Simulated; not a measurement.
# Co2Ge: substituted relatives, part 2 of 3

Aim: put other elements on the sites of Co2Ge (Co → Ir, Ge → Sn), relax each crystal within the symmetry of the start, and see how size, gap and stability follow.

DFT PBEsol, scalar-relativistic, plane waves, PAW. The steps go on from the part before.

## Step 4: A loose first relaxation (SnIr2)

File input.yaml:

```yaml
crystal:
  lattice:
    - [4.2899523815, 0.0, 0.0]
    - [-2.1449761907, 3.7152077434, 0.0]
    - [0.0, 0.0, 5.3594388195]
  atoms:
    - { symbol: Ir, position: [0.6666666667, 0.3333333333, 0.25] }
    - { symbol: Ir, position: [0.0, 0.0, 0.5] }
    - { symbol: Ir, position: [0.0, 0.0, 0.0] }
    - { symbol: Ir, position: [0.3333333333, 0.6666666667, 0.75] }
    - { symbol: Sn, position: [0.3333333333, 0.6666666667, 0.25] }
    - { symbol: Sn, position: [0.6666666667, 0.3333333333, 0.75] }
basis:
  ecutwfc: 420
kpoints:
  mp_grid: { grid: [6, 6, 4] }
hamiltonian:
  xc: pbesol
scf:
  occupations: { method: gaussian, width: 0.1 }
output:
  forces: true
  stress: true
  eigenvalues: true
relax:
  adjacent_minimum: "off"
  f_tol: 0.05
  max_steps: 60
  cell: { stress_tol: 0.5 }
```

Launch:

```console
$ dft run input.yaml --threads 1 --pin off --max-ram 2560MiB --backend cpu --events-out ev --progress --plain --runs-dir out
```

The program printed:

```text
Warning: RAYON_NUM_THREADS=1 ignored (pool sized by the plan → 1); use --threads N
Engine: dft, aarch64-unknown-linux-gnu
Pseudopotentials: kind: paw
Pseudopotential: Ir, paw, valence charge 17, recommended cutoff 420 eV (normal), Ir.paw
Pseudopotential: Sn, paw, valence charge 14, recommended cutoff 420 eV (normal), Sn.paw
Functional definition: PBEsol
  exchange = pbesol_x
  correlation = pbesol_c
Crystal: 6 atoms, lattice volume = 85.419 Å³
Basis set: ecut = 420 eV, 1655 PW (Γ), exchange–correlation on 60×60×72 points (8 copies of the dense FFT grid, shifted against one another)
Bands: 58, of which v1, the nominal top of the filled ones, is band 48 counted from 1 (47 counted from 0)
Symmetry: 24 space group operations
Space group: P63/mmc (ITA 194), of the structure as read, at distance tolerance 4.4e-5 Å
k-points: 21 of 144
Non-local potential: Ir, projectors of the file, l = 0: 3, l = 1: 2, l = 2: 2, l = 3: 1
Non-local potential: Sn, projectors of the file, l = 0: 2, l = 1: 2, l = 2: 2, l = 3: 2
PAW form: soft (Blöchl's): semilocal exchange-correlation on the pseudo side does not see the compensation charge
PAW frozen core: Ir, regenerated for the run's functional, and the local potential with it (the file was generated under x = pbe(κ = 0.804, μ = 0.2195149727645171), c = pbe(β = 0.06672455060314922))
PAW frozen core: Sn, regenerated for the run's functional, and the local potential with it (the file was generated under x = pbe(κ = 0.804, μ = 0.2195149727645171), c = pbe(β = 0.06672455060314922))
PAW one-centre angular grid: Ir, 590 points (default); XC on 64 Gauss nodes
PAW one-centre angular grid: Sn, 590 points (default); XC on 64 Gauss nodes
Initial density: superposition of atomic densities (neutral atoms: chi_scale 0, normalization atom), corrected by the library's trained network
Initial wavefunctions: pseudopotential atomic-orbital guess
Functional: x = pbesol(κ = 0.804, μ = 0.12345679012345678), c = pbesol(β = 0.046)
SCF iter   1: F=—  HF=-59093.836024 eV  |F-HF|=—  |Δ(HF+E_count)|=         —  Δρ=9.80e-3  dr2=5.48e-2  ethr=1.77e-3  ⟨swp⟩=5.9  Hψ=4429  notcnv=0  defer=8
preconditioner: auto → Kerker (q_TF=auto, 2.782 Å⁻¹)  [metal: Δε(μ)=0.022 eV  Ē_g=14.118 eV  σ=0.100 eV  W_gap=0.12  n_scr=22 (ndim 8)  ℏωp=32.1 eV  f_vac=0.000  D(μ)=4.39/eV (n_scr^D=40)]
SCF iter   2: F=—  HF=-59093.825958 eV  |F-HF|=—  |Δ(HF+E_count)|=   1.01e-2  Δρ=5.24e-3  dr2=1.61e-2  ethr=5.71e-5  ⟨swp⟩=1.1  Hψ=1409  notcnv=0  defer=14
SCF iter   3: F=—  HF=-59093.822793 eV  |F-HF|=—  |Δ(HF+E_count)|=   3.17e-3  Δρ=6.36e-4  dr2=3.48e-4  ethr=1.68e-5  ⟨swp⟩=2.0  Hψ=1538  notcnv=0  defer=14
SCF iter   4: F=—  HF=-59093.822728 eV  |F-HF|=—  |Δ(HF+E_count)|=   6.49e-5  Δρ=1.34e-4  dr2=3.12e-5  ethr=3.63e-7  ⟨swp⟩=2.2  Hψ=1448  notcnv=0  defer=14
SCF iter   5: F=—  HF=-59093.822700 eV  |F-HF|=—  |Δ(HF+E_count)|=   2.87e-5  Δρ=4.04e-5  dr2=1.76e-6  ethr=3.25e-8  ⟨swp⟩=2.1  Hψ=1740  notcnv=0  defer=14
SCF iter   6: F=-59093.822699 eV  HF=-59093.822699 eV  |F-HF|=4.78e-8  |Δ(HF+E_count)|=   7.88e-7  Δρ=8.68e-6  dr2=7.19e-8  ethr=1.04e-10  ⟨swp⟩=8.1  Hψ=5495  notcnv=0
SCF 1 converged in 6 iterations: F = -59093.822699 eV  dr2 = 7.19e-8
relax step   1: F+E_penalty+E_count = -59093.82269881 eV  Δ(F+E_penalty+E_count) = +0.000e0 eV  max|allowed force component| = 4.395e-17 eV/Å  Δτ_max = 0.0000 Å  P = +39.503 GPa  Ω = 85.419 Å³  (6 SCF iters, dr2 threshold 1.00e-7 eV, accepted)
Crystal: 6 atoms, lattice volume = 98.482 Å³
Basis set: ecut = 420 eV, 1897 PW (Γ), exchange–correlation on 60×60×72 points (8 copies of the dense FFT grid, shifted against one another)
Initial density: handed on by an earlier stage of this run
Initial wavefunctions: those handed on with the density
iter 1 solved again at ethr=1.01e-4 eV; its pass at ethr=3.10e-3 eV (dr2=9.65e-2 eV) is discarded
SCF iter   1: F=—  HF=-59094.957101 eV  |F-HF|=—  |Δ(HF+E_count)|=         —  Δρ=8.50e-3  dr2=9.67e-2  ethr=1.01e-4  ⟨swp⟩=1.7  Hψ=6106  notcnv=0
preconditioner: auto → Kerker (q_TF=auto, 2.717 Å⁻¹)  [metal: Δε(μ)=0.013 eV  Ē_g=12.921 eV  σ=0.100 eV  W_gap=0.07  n_scr=22 (ndim 8)  ℏωp=29.9 eV  f_vac=0.000  D(μ)=4.41/eV (n_scr^D=40)]
SCF iter   2: F=—  HF=-59094.950326 eV  |F-HF|=—  |Δ(HF+E_count)|=   6.78e-3  Δρ=4.71e-3  dr2=3.00e-2  ethr=1.01e-4  ⟨swp⟩=1.0  Hψ=1218  notcnv=0
SCF iter   3: F=—  HF=-59094.946603 eV  |F-HF|=—  |Δ(HF+E_count)|=   3.72e-3  Δρ=6.63e-4  dr2=6.00e-4  ethr=3.13e-5  ⟨swp⟩=1.7  Hψ=1257  notcnv=0
SCF iter   4: F=—  HF=-59094.946521 eV  |F-HF|=—  |Δ(HF+E_count)|=   8.26e-5  Δρ=1.52e-4  dr2=3.33e-5  ethr=6.25e-7  ⟨swp⟩=2.0  Hψ=1636  notcnv=0
SCF iter   5: F=—  HF=-59094.946510 eV  |F-HF|=—  |Δ(HF+E_count)|=   1.09e-5  Δρ=3.49e-5  dr2=1.32e-6  ethr=3.47e-8  ⟨swp⟩=2.0  Hψ=1747  notcnv=0
SCF iter   6: F=-59094.946509 eV  HF=-59094.946509 eV  |F-HF|=1.27e-7  |Δ(HF+E_count)|=   5.47e-7  Δρ=7.89e-6  dr2=1.51e-7  ethr=6.25e-10  ⟨swp⟩=6.4  Hψ=4685  notcnv=0
SCF 2 converged in 6 iterations: F = -59094.946509 eV  dr2 = 1.51e-7
relax step   2: F+E_penalty+E_count = -59094.94650916 eV  Δ(F+E_penalty+E_count) = -1.124e0 eV  max|allowed force component| = 1.079e-16 eV/Å  Δτ_max = 0.0000 Å  P = -5.591 GPa  Ω = 98.482 Å³  energy of the carried Pulay correction = -1.332e-2 eV  (6 SCF iters, dr2 threshold 6.00e-7 eV, accepted)
Crystal: 6 atoms, lattice volume = 96.652 Å³
Basis set: ecut = 420 eV, 1873 PW (Γ), exchange–correlation on 60×60×72 points (8 copies of the dense FFT grid, shifted against one another)
iter 1 solved again at ethr=1.58e-6 eV; its pass at ethr=3.10e-3 eV (dr2=1.52e-3 eV) is discarded
SCF iter   1: F=—  HF=-59094.987924 eV  |F-HF|=—  |Δ(HF+E_count)|=         —  Δρ=1.11e-3  dr2=1.45e-3  ethr=1.58e-6  ⟨swp⟩=2.0  Hψ=5356  notcnv=0
preconditioner: auto → Kerker (q_TF=auto, 2.725 Å⁻¹)  [metal: Δε(μ)=0.009 eV  Ē_g=13.054 eV  σ=0.100 eV  W_gap=0.05  n_scr=22 (ndim 8)  ℏωp=30.2 eV  f_vac=0.000  D(μ)=4.51/eV (n_scr^D=40)]
SCF iter   2: F=—  HF=-59094.987800 eV  |F-HF|=—  |Δ(HF+E_count)|=   1.25e-4  Δρ=6.02e-4  dr2=4.30e-4  ethr=1.51e-6  ⟨swp⟩=1.0  Hψ=1218  notcnv=0
SCF iter   3: F=—  HF=-59094.987732 eV  |F-HF|=—  |Δ(HF+E_count)|=   6.77e-5  Δρ=7.88e-5  dr2=7.42e-6  ethr=4.48e-7  ⟨swp⟩=1.8  Hψ=1280  notcnv=0
iter 4 did not close the SCF: its close was put off for the readings that it lacked (scf_convergence_deferred on its scf_iter line)
SCF iter   4: F=-59094.987730 eV  HF=-59094.987730 eV  |F-HF|=3.00e-7  |Δ(HF+E_count)|=   1.53e-6  Δρ=1.67e-5  dr2=3.90e-7  ethr=7.73e-9  ⟨swp⟩=2.0  Hψ=1667  notcnv=0
iter 5 did not close the SCF: its close was put off for the readings that it lacked (scf_convergence_deferred on its scf_iter line)
SCF iter   5: F=-59094.987730 eV  HF=-59094.987730 eV  |F-HF|=1.67e-8  |Δ(HF+E_count)|=   1.26e-7  Δρ=3.60e-6  dr2=1.67e-8  ethr=4.06e-10  ⟨swp⟩=2.0  Hψ=1782  notcnv=0
SCF iter   6: F=-59094.987730 eV  HF=-59094.987730 eV  |F-HF|=2.22e-9  |Δ(HF+E_count)|=   8.91e-9  Δρ=1.05e-6  dr2=2.57e-9  ethr=1.74e-11  ⟨swp⟩=1.4  Hψ=3134  notcnv=0
SCF 3 converged in 6 iterations: F = -59094.987730 eV  dr2 = 2.57e-9
relax step   3: F+E_penalty+E_count = -59094.98773017 eV  Δ(F+E_penalty+E_count) = -4.122e-2 eV  max|allowed force component| = 1.885e-16 eV/Å  Δτ_max = 0.0000 Å  P = -1.235 GPa  Ω = 96.652 Å³  energy of the carried Pulay correction = -1.157e-2 eV  (6 SCF iters, dr2 threshold 6.00e-7 eV, accepted)
Crystal: 6 atoms, lattice volume = 96.175 Å³
iter 1 solved again at ethr=9.60e-8 eV; its pass at ethr=3.10e-3 eV (dr2=9.22e-5 eV) is discarded
SCF iter   1: F=—  HF=-59094.990085 eV  |F-HF|=—  |Δ(HF+E_count)|=         —  Δρ=2.90e-4  dr2=9.91e-5  ethr=9.60e-8  ⟨swp⟩=2.3  Hψ=4981  notcnv=0
preconditioner: auto → Kerker (q_TF=auto, 2.727 Å⁻¹)  [metal: Δε(μ)=0.011 eV  Ē_g=13.094 eV  σ=0.100 eV  W_gap=0.06  n_scr=22 (ndim 8)  ℏωp=30.3 eV  f_vac=0.000  D(μ)=4.50/eV (n_scr^D=40)]
SCF iter   2: F=—  HF=-59094.990070 eV  |F-HF|=—  |Δ(HF+E_count)|=   1.53e-5  Δρ=1.58e-4  dr2=2.93e-5  ethr=9.60e-8  ⟨swp⟩=1.0  Hψ=1218  notcnv=0
iter 3 did not close the SCF: its close was put off for the readings that it lacked (scf_convergence_deferred on its scf_iter line)
SCF iter   3: F=-59094.990066 eV  HF=-59094.990066 eV  |F-HF|=3.62e-7  |Δ(HF+E_count)|=   3.72e-6  Δρ=2.10e-5  dr2=5.40e-7  ethr=3.05e-8  ⟨swp⟩=1.8  Hψ=1266  notcnv=0
iter 4 did not close the SCF: its close was put off for the readings that it lacked (scf_convergence_deferred on its scf_iter line)
SCF iter   4: F=-59094.990066 eV  HF=-59094.990066 eV  |F-HF|=2.87e-8  |Δ(HF+E_count)|=   1.38e-7  Δρ=4.78e-6  dr2=3.60e-8  ethr=5.62e-10  ⟨swp⟩=2.0  Hψ=1627  notcnv=0
iter 5 did not close the SCF: its close was put off for the readings that it lacked (scf_convergence_deferred on its scf_iter line)
SCF iter   5: F=-59094.990066 eV  HF=-59094.990066 eV  |F-HF|=1.34e-9  |Δ(HF+E_count)|=   1.19e-8  Δρ=9.45e-7  dr2=1.31e-9  ethr=3.75e-11  ⟨swp⟩=2.0  Hψ=1823  notcnv=0
SCF iter   6: F=-59094.990066 eV  HF=-59094.990066 eV  |F-HF|=1.53e-10  |Δ(HF+E_count)|=  6.40e-10  Δρ=2.78e-7  dr2=1.73e-10  ethr=1.37e-12  ⟨swp⟩=1.0  Hψ=3004  notcnv=0
SCF 4 converged in 6 iterations: F = -59094.990066 eV  dr2 = 1.73e-10
relax step   4: F+E_penalty+E_count = -59094.99006573 eV  Δ(F+E_penalty+E_count) = -2.336e-3 eV  max|allowed force component| = 2.375e-16 eV/Å  Δτ_max = 0.0000 Å  P = -0.017 GPa  Ω = 96.175 Å³  energy of the carried Pulay correction = -1.111e-2 eV  (6 SCF iters, dr2 threshold 6.00e-7 eV, accepted)
Basis set: ecut = 420 eV, 1873 PW (Γ), exchange–correlation on 60×60×80 points (8 copies of the dense FFT grid, shifted against one another)
Initial wavefunctions: pseudopotential atomic-orbital guess (no wavefunctions were taken with the density)
iter 1 solved again at ethr=3.32e-8 eV; its pass at ethr=3.10e-3 eV (dr2=3.19e-5 eV) is discarded
SCF iter   1: F=—  HF=-59094.999201 eV  |F-HF|=—  |Δ(HF+E_count)|=         —  Δρ=6.51e-4  dr2=1.33e-5  ethr=3.32e-8  ⟨swp⟩=3.9  Hψ=7431  notcnv=0
preconditioner: auto → Kerker (q_TF=auto, 2.727 Å⁻¹)  [metal: Δε(μ)=0.011 eV  Ē_g=13.094 eV  σ=0.100 eV  W_gap=0.06  n_scr=22 (ndim 8)  ℏωp=30.3 eV  f_vac=0.000  D(μ)=4.49/eV (n_scr^D=40)]
SCF iter   2: F=—  HF=-59094.999308 eV  |F-HF|=—  |Δ(HF+E_count)|=   1.07e-4  Δρ=3.32e-4  dr2=3.84e-6  ethr=1.39e-8  ⟨swp⟩=2.0  Hψ=1416  notcnv=0
SCF iter   3: F=—  HF=-59094.999353 eV  |F-HF|=—  |Δ(HF+E_count)|=   4.47e-5  Δρ=2.21e-5  dr2=1.08e-7  ethr=4.00e-9  ⟨swp⟩=1.0  Hψ=1218  notcnv=0
SCF iter   4: F=—  HF=-59094.999353 eV  |F-HF|=—  |Δ(HF+E_count)|=   1.05e-7  Δρ=4.59e-6  dr2=1.22e-8  ethr=1.13e-10  ⟨swp⟩=2.1  Hψ=1549  notcnv=0
iter 5 did not close the SCF: its close was put off for the readings that it lacked (scf_convergence_deferred on its scf_iter line)
SCF iter   5: F=-59094.999353 eV  HF=-59094.999353 eV  |F-HF|=4.37e-10  |Δ(HF+E_count)|=   1.27e-9  Δρ=6.08e-7  dr2=5.81e-10  ethr=1.27e-11  ⟨swp⟩=2.0  Hψ=1728  notcnv=0
SCF iter   6: F=-59094.999353 eV  HF=-59094.999353 eV  |F-HF|=7.28e-12  |Δ(HF+E_count)|=  1.60e-10  Δρ=1.57e-7  dr2=2.13e-11  ethr=1.00e-12  ⟨swp⟩=2.2  Hψ=3541  notcnv=0
SCF 5 converged in 6 iterations: F = -59094.999353 eV  dr2 = 2.13e-11
relax step   5: F+E_penalty+E_count = -59094.99935316 eV  Δ(F+E_penalty+E_count) = -9.287e-3 eV  max|allowed force component| = 2.190e-16 eV/Å  Δτ_max = 0.0000 Å  P = -0.038 GPa  Ω = 96.175 Å³  stress off target by 4.23e-2 GPa  SCF on the basis re-selected at this cell (its energy is not comparable with the rows above)  (6 SCF iters)
basis re-selected at this cell: Δ(F+E_penalty+E_count) = -9.287e-3 eV, ΔP = -0.021 GPa vs the last step (what re-selecting the basis moved, of the pressure what is left beyond the Pulay correction that the steps carried, after the strain that the cell walked since its last selection, with what the two solves' SCF thresholds leave and, on support functions, any second-order correction that the steps lacked; it is no measure of the basis error at this ecutwfc). The dense FFT grid was sized anew with the basis: this SCF ran on 30×30×40 points, the steps before it on 30×30×36, so part of this shift can come from that change (see relax.cell in the input reference). This SCF's stress stands 4.23e-2 GPa from its target on what of the cell is left free (relax.cell.stress_tol is 5.00e-1 GPa) and its largest allowed force component is 2.19e-16 eV/Å (relax.f_tol is 5.00e-2 eV/Å): within both
SCF converged after 6 iterations
Free energy (F): -59094.999353 eV
Harris-Foulkes:  -59094.999353 eV  (|F-HF|=7.28e-12)
Internal energy: -59094.976889 eV  (E = F + TS)
E sigma→0 (E₀):  -59094.988121 eV
Entropy (-TS):   -0.022464 eV (-3.744 meV/atom)
Fermi energy:    21.041922 eV
--- Per-component energies (eV) ---
  E_band       = -466.094621
  E_kinetic    = 2884.765199
  E_local      = -5870.962438  (includes V_loc(G=0)·N_el)
  E_nonlocal   = 249.210260
  E_hartree    = 2666.566279
  E_xc         = -1824.828178
  E_vxc        = -1394.021746  (∫ρ·V_xc dr)
  E_paw        = -44498.733351  (= ΣΔE_a)
  E_vpaw       = -1668.218727  (= ΣTr[D̂ρ^β])
  E_aug_tail   = 0.000255  (compensation charges beyond the density's cutoff)
  E_ewald      = -12702.625735
  E_core_change = 1.630819  (= ΣΔE_core)
  E_smearing   = -0.022464  (= −TS)
  E_closure    = 0.000000  (closes the sum)
  Σ components = -59094.999353   (vs F -59094.999353, Δ=0.00e0)
--- Forces (eV/Å), atoms counted from 1 ---
  atom   1  Ir    -0.00000000     0.00000000    -0.00000000
  atom   2  Ir    -0.00000000     0.00000000     0.00000000
  atom   3  Ir     0.00000000    -0.00000000    -0.00000000
  atom   4  Ir     0.00000000    -0.00000000     0.00000000
  atom   5  Sn    -0.00000000     0.00000000     0.00000000
  atom   6  Sn     0.00000000    -0.00000000    -0.00000000
  max |Σ_I F_I| component: 9.71e-17 eV/Å
--- Stress (GPa, compression-positive) ---
       -0.036329      -0.000000       0.000000
       -0.000000      -0.036329       0.000000
        0.000000       0.000000      -0.042269
  P = ⅓ Tr σ = -0.0383 GPa (-0.383 kbar)
--- Band table (eV; the first three rows and the last of 21) ---
  k-point 0: bands = ["-70.7235", "-70.7042", "-70.6926", "-70.6888", "-27.8434", "-27.6985", "-27.6985", "-27.6430", "-27.6430", "-27.6026", "-27.5904", "-27.5216", "-27.5216", "-27.5011", "-27.4922", "-27.4922", "-0.2633", "-0.2612", "-0.2161", "-0.2161", "-0.1830", "-0.1830", "-0.1746", "-0.1746", "-0.1429", "-0.1429", "9.0938", "12.5971", "15.0947", "15.1420", "15.1420", "16.0440", "16.6099", "16.6099", "16.7318", "16.7318", "17.2845", "17.2845", "19.0445", "19.0445", "19.4748", "19.9779", "20.1852", "20.1852", "20.4014", "20.4014", "21.7349", "21.7349", "23.1444", "23.6492", "23.7193", "24.2065", "25.4103", "25.4103", "25.9197", "25.9197", "26.3849", "26.3849"]
  k-point 1: bands = ["-70.7210", "-70.7076", "-70.6914", "-70.6890", "-27.7991", "-27.6913", "-27.6913", "-27.6525", "-27.6525", "-27.6172", "-27.5875", "-27.5360", "-27.5159", "-27.5159", "-27.4955", "-27.4955", "-0.2531", "-0.2514", "-0.2086", "-0.2086", "-0.1858", "-0.1858", "-0.1717", "-0.1717", "-0.1487", "-0.1487", "9.4586", "11.8356", "15.2799", "15.2799", "15.4292", "16.1444", "16.1444", "16.3467", "17.0018", "17.0018", "17.1658", "17.1658", "18.9155", "19.4536", "19.4536", "20.1180", "20.1792", "20.1792", "20.4140", "20.4140", "21.3560", "21.3560", "22.8012", "23.0544", "23.4995", "25.6171", "25.6660", "25.6660", "26.2102", "26.2102", "26.3170", "26.3170"]
  k-point 2: bands = ["-70.7147", "-70.7147", "-70.6899", "-70.6899", "-27.6951", "-27.6951", "-27.6730", "-27.6730", "-27.6730", "-27.6730", "-27.5759", "-27.5759", "-27.5046", "-27.5046", "-27.5046", "-27.5046", "-0.2423", "-0.2423", "-0.1946", "-0.1946", "-0.1946", "-0.1946", "-0.1619", "-0.1619", "-0.1619", "-0.1619", "10.4799", "10.4799", "15.6440", "15.6440", "15.6440", "15.6440", "16.2135", "16.2135", "17.0745", "17.0745", "17.0745", "17.0745", "19.0430", "19.0430", "20.0899", "20.0899", "20.0899", "20.0899", "20.6272", "20.6272", "20.6272", "20.6272", "22.7440", "22.7440", "25.1302", "25.1302", "26.0807", "26.0807", "26.0807", "26.0807", "27.0848", "27.0848"]
  k-point 20: bands = ["-70.7118", "-70.7118", "-70.6927", "-70.6927", "-27.7327", "-27.7327", "-27.7032", "-27.7032", "-27.5977", "-27.5977", "-27.5938", "-27.5938", "-27.5382", "-27.5382", "-27.4627", "-27.4627", "-0.2286", "-0.2286", "-0.2088", "-0.2088", "-0.2026", "-0.2026", "-0.1830", "-0.1830", "-0.1686", "-0.1686", "12.4363", "12.4363", "14.4339", "14.4339", "15.3260", "15.3260", "16.3838", "16.3838", "17.5028", "17.5028", "17.5517", "17.5517", "18.0013", "18.0013", "18.8772", "18.8772", "19.6985", "19.6985", "20.0819", "20.0819", "20.5521", "20.5521", "20.6755", "20.6755", "22.0996", "22.0996", "27.6300", "27.6300", "27.9448", "27.9448", "28.6958", "28.6958"]
--- Relaxed structure (4 steps of the walk, 4 accepted, 1 SCFs on fresh bases) ---
  F+E_penalty+E_count = -59094.99935316 eV   max|allowed force component| = 2.190e-16 eV/Å   (the final SCF, on the basis selected at the relaxed cell)
  cell:  # Å, volume = 96.1750 Å³
    - [4.461586041984103, -3.0022345974481976e-11, -4.32496212125794e-29]
    - [-2.230793020966051, 3.863846853543309, 5.566119656078245e-18]
    - [-6.249955205937015e-34, 8.029504625045073e-18, 5.578956923519132]
  atoms:
    - { symbol: Ir, position: [0.6666666666666665, 0.33333333333333337, 0.25000000000000006] }
    - { symbol: Ir, position: [5.7777898331617076e-34, 1.925929944387236e-34, 0.5000000000000001] }
    - { symbol: Ir, position: [3.4741801838870547e-35, -2.123962779865801e-35, -1.201586298198589e-34] }
    - { symbol: Ir, position: [0.33333333333333326, 0.6666666666666666, 0.75] }
    - { symbol: Sn, position: [0.33333333333333326, 0.6666666666666666, 0.25000000000000006] }
    - { symbol: Sn, position: [0.6666666666666665, 0.33333333333333337, 0.75] }
```

Wall time 33 s (1 thread of Arm Neoverse V2, shared host); peak memory 0.42 GiB.

Relaxation path:

```csv
step,energy from step 1 (eV/cell),largest force component (eV/Å),pressure (GPa),volume (Å³)
1,0.0000,0.0000,39.50,85.42
2,-1.1238,0.0000,-5.59,98.48
3,-1.1650,0.0000,-1.23,96.65
4,-1.1674,0.0000,-0.02,96.18
5,-1.1767,0.0000,-0.04,96.18
```

Step 1 is the start. Step 5 repeats the geometry before it on a plane-wave basis chosen anew for that cell, so its energy need not be comparable with the rows above.

|  | before | after | change |
| --- | --- | --- | --- |
| a (Å) | 4.290 | 4.462 | +4.0 % |
| b (Å) | 4.290 | 4.462 | +4.0 % |
| c (Å) | 5.359 | 5.579 | +4.1 % |
| volume (Å³/atom) | 14.24 | 16.03 | +12.6 % |
| shortest distance (Å) | 2.477 | 2.576 | +4.0 % |
| space group (0.01 Å) | P6_3/mmc | P6_3/mmc | same |

Forces and stress were held to the start's 24 operations: a distortion of lower symmetry was not tested.

[end of part 2 of 3]
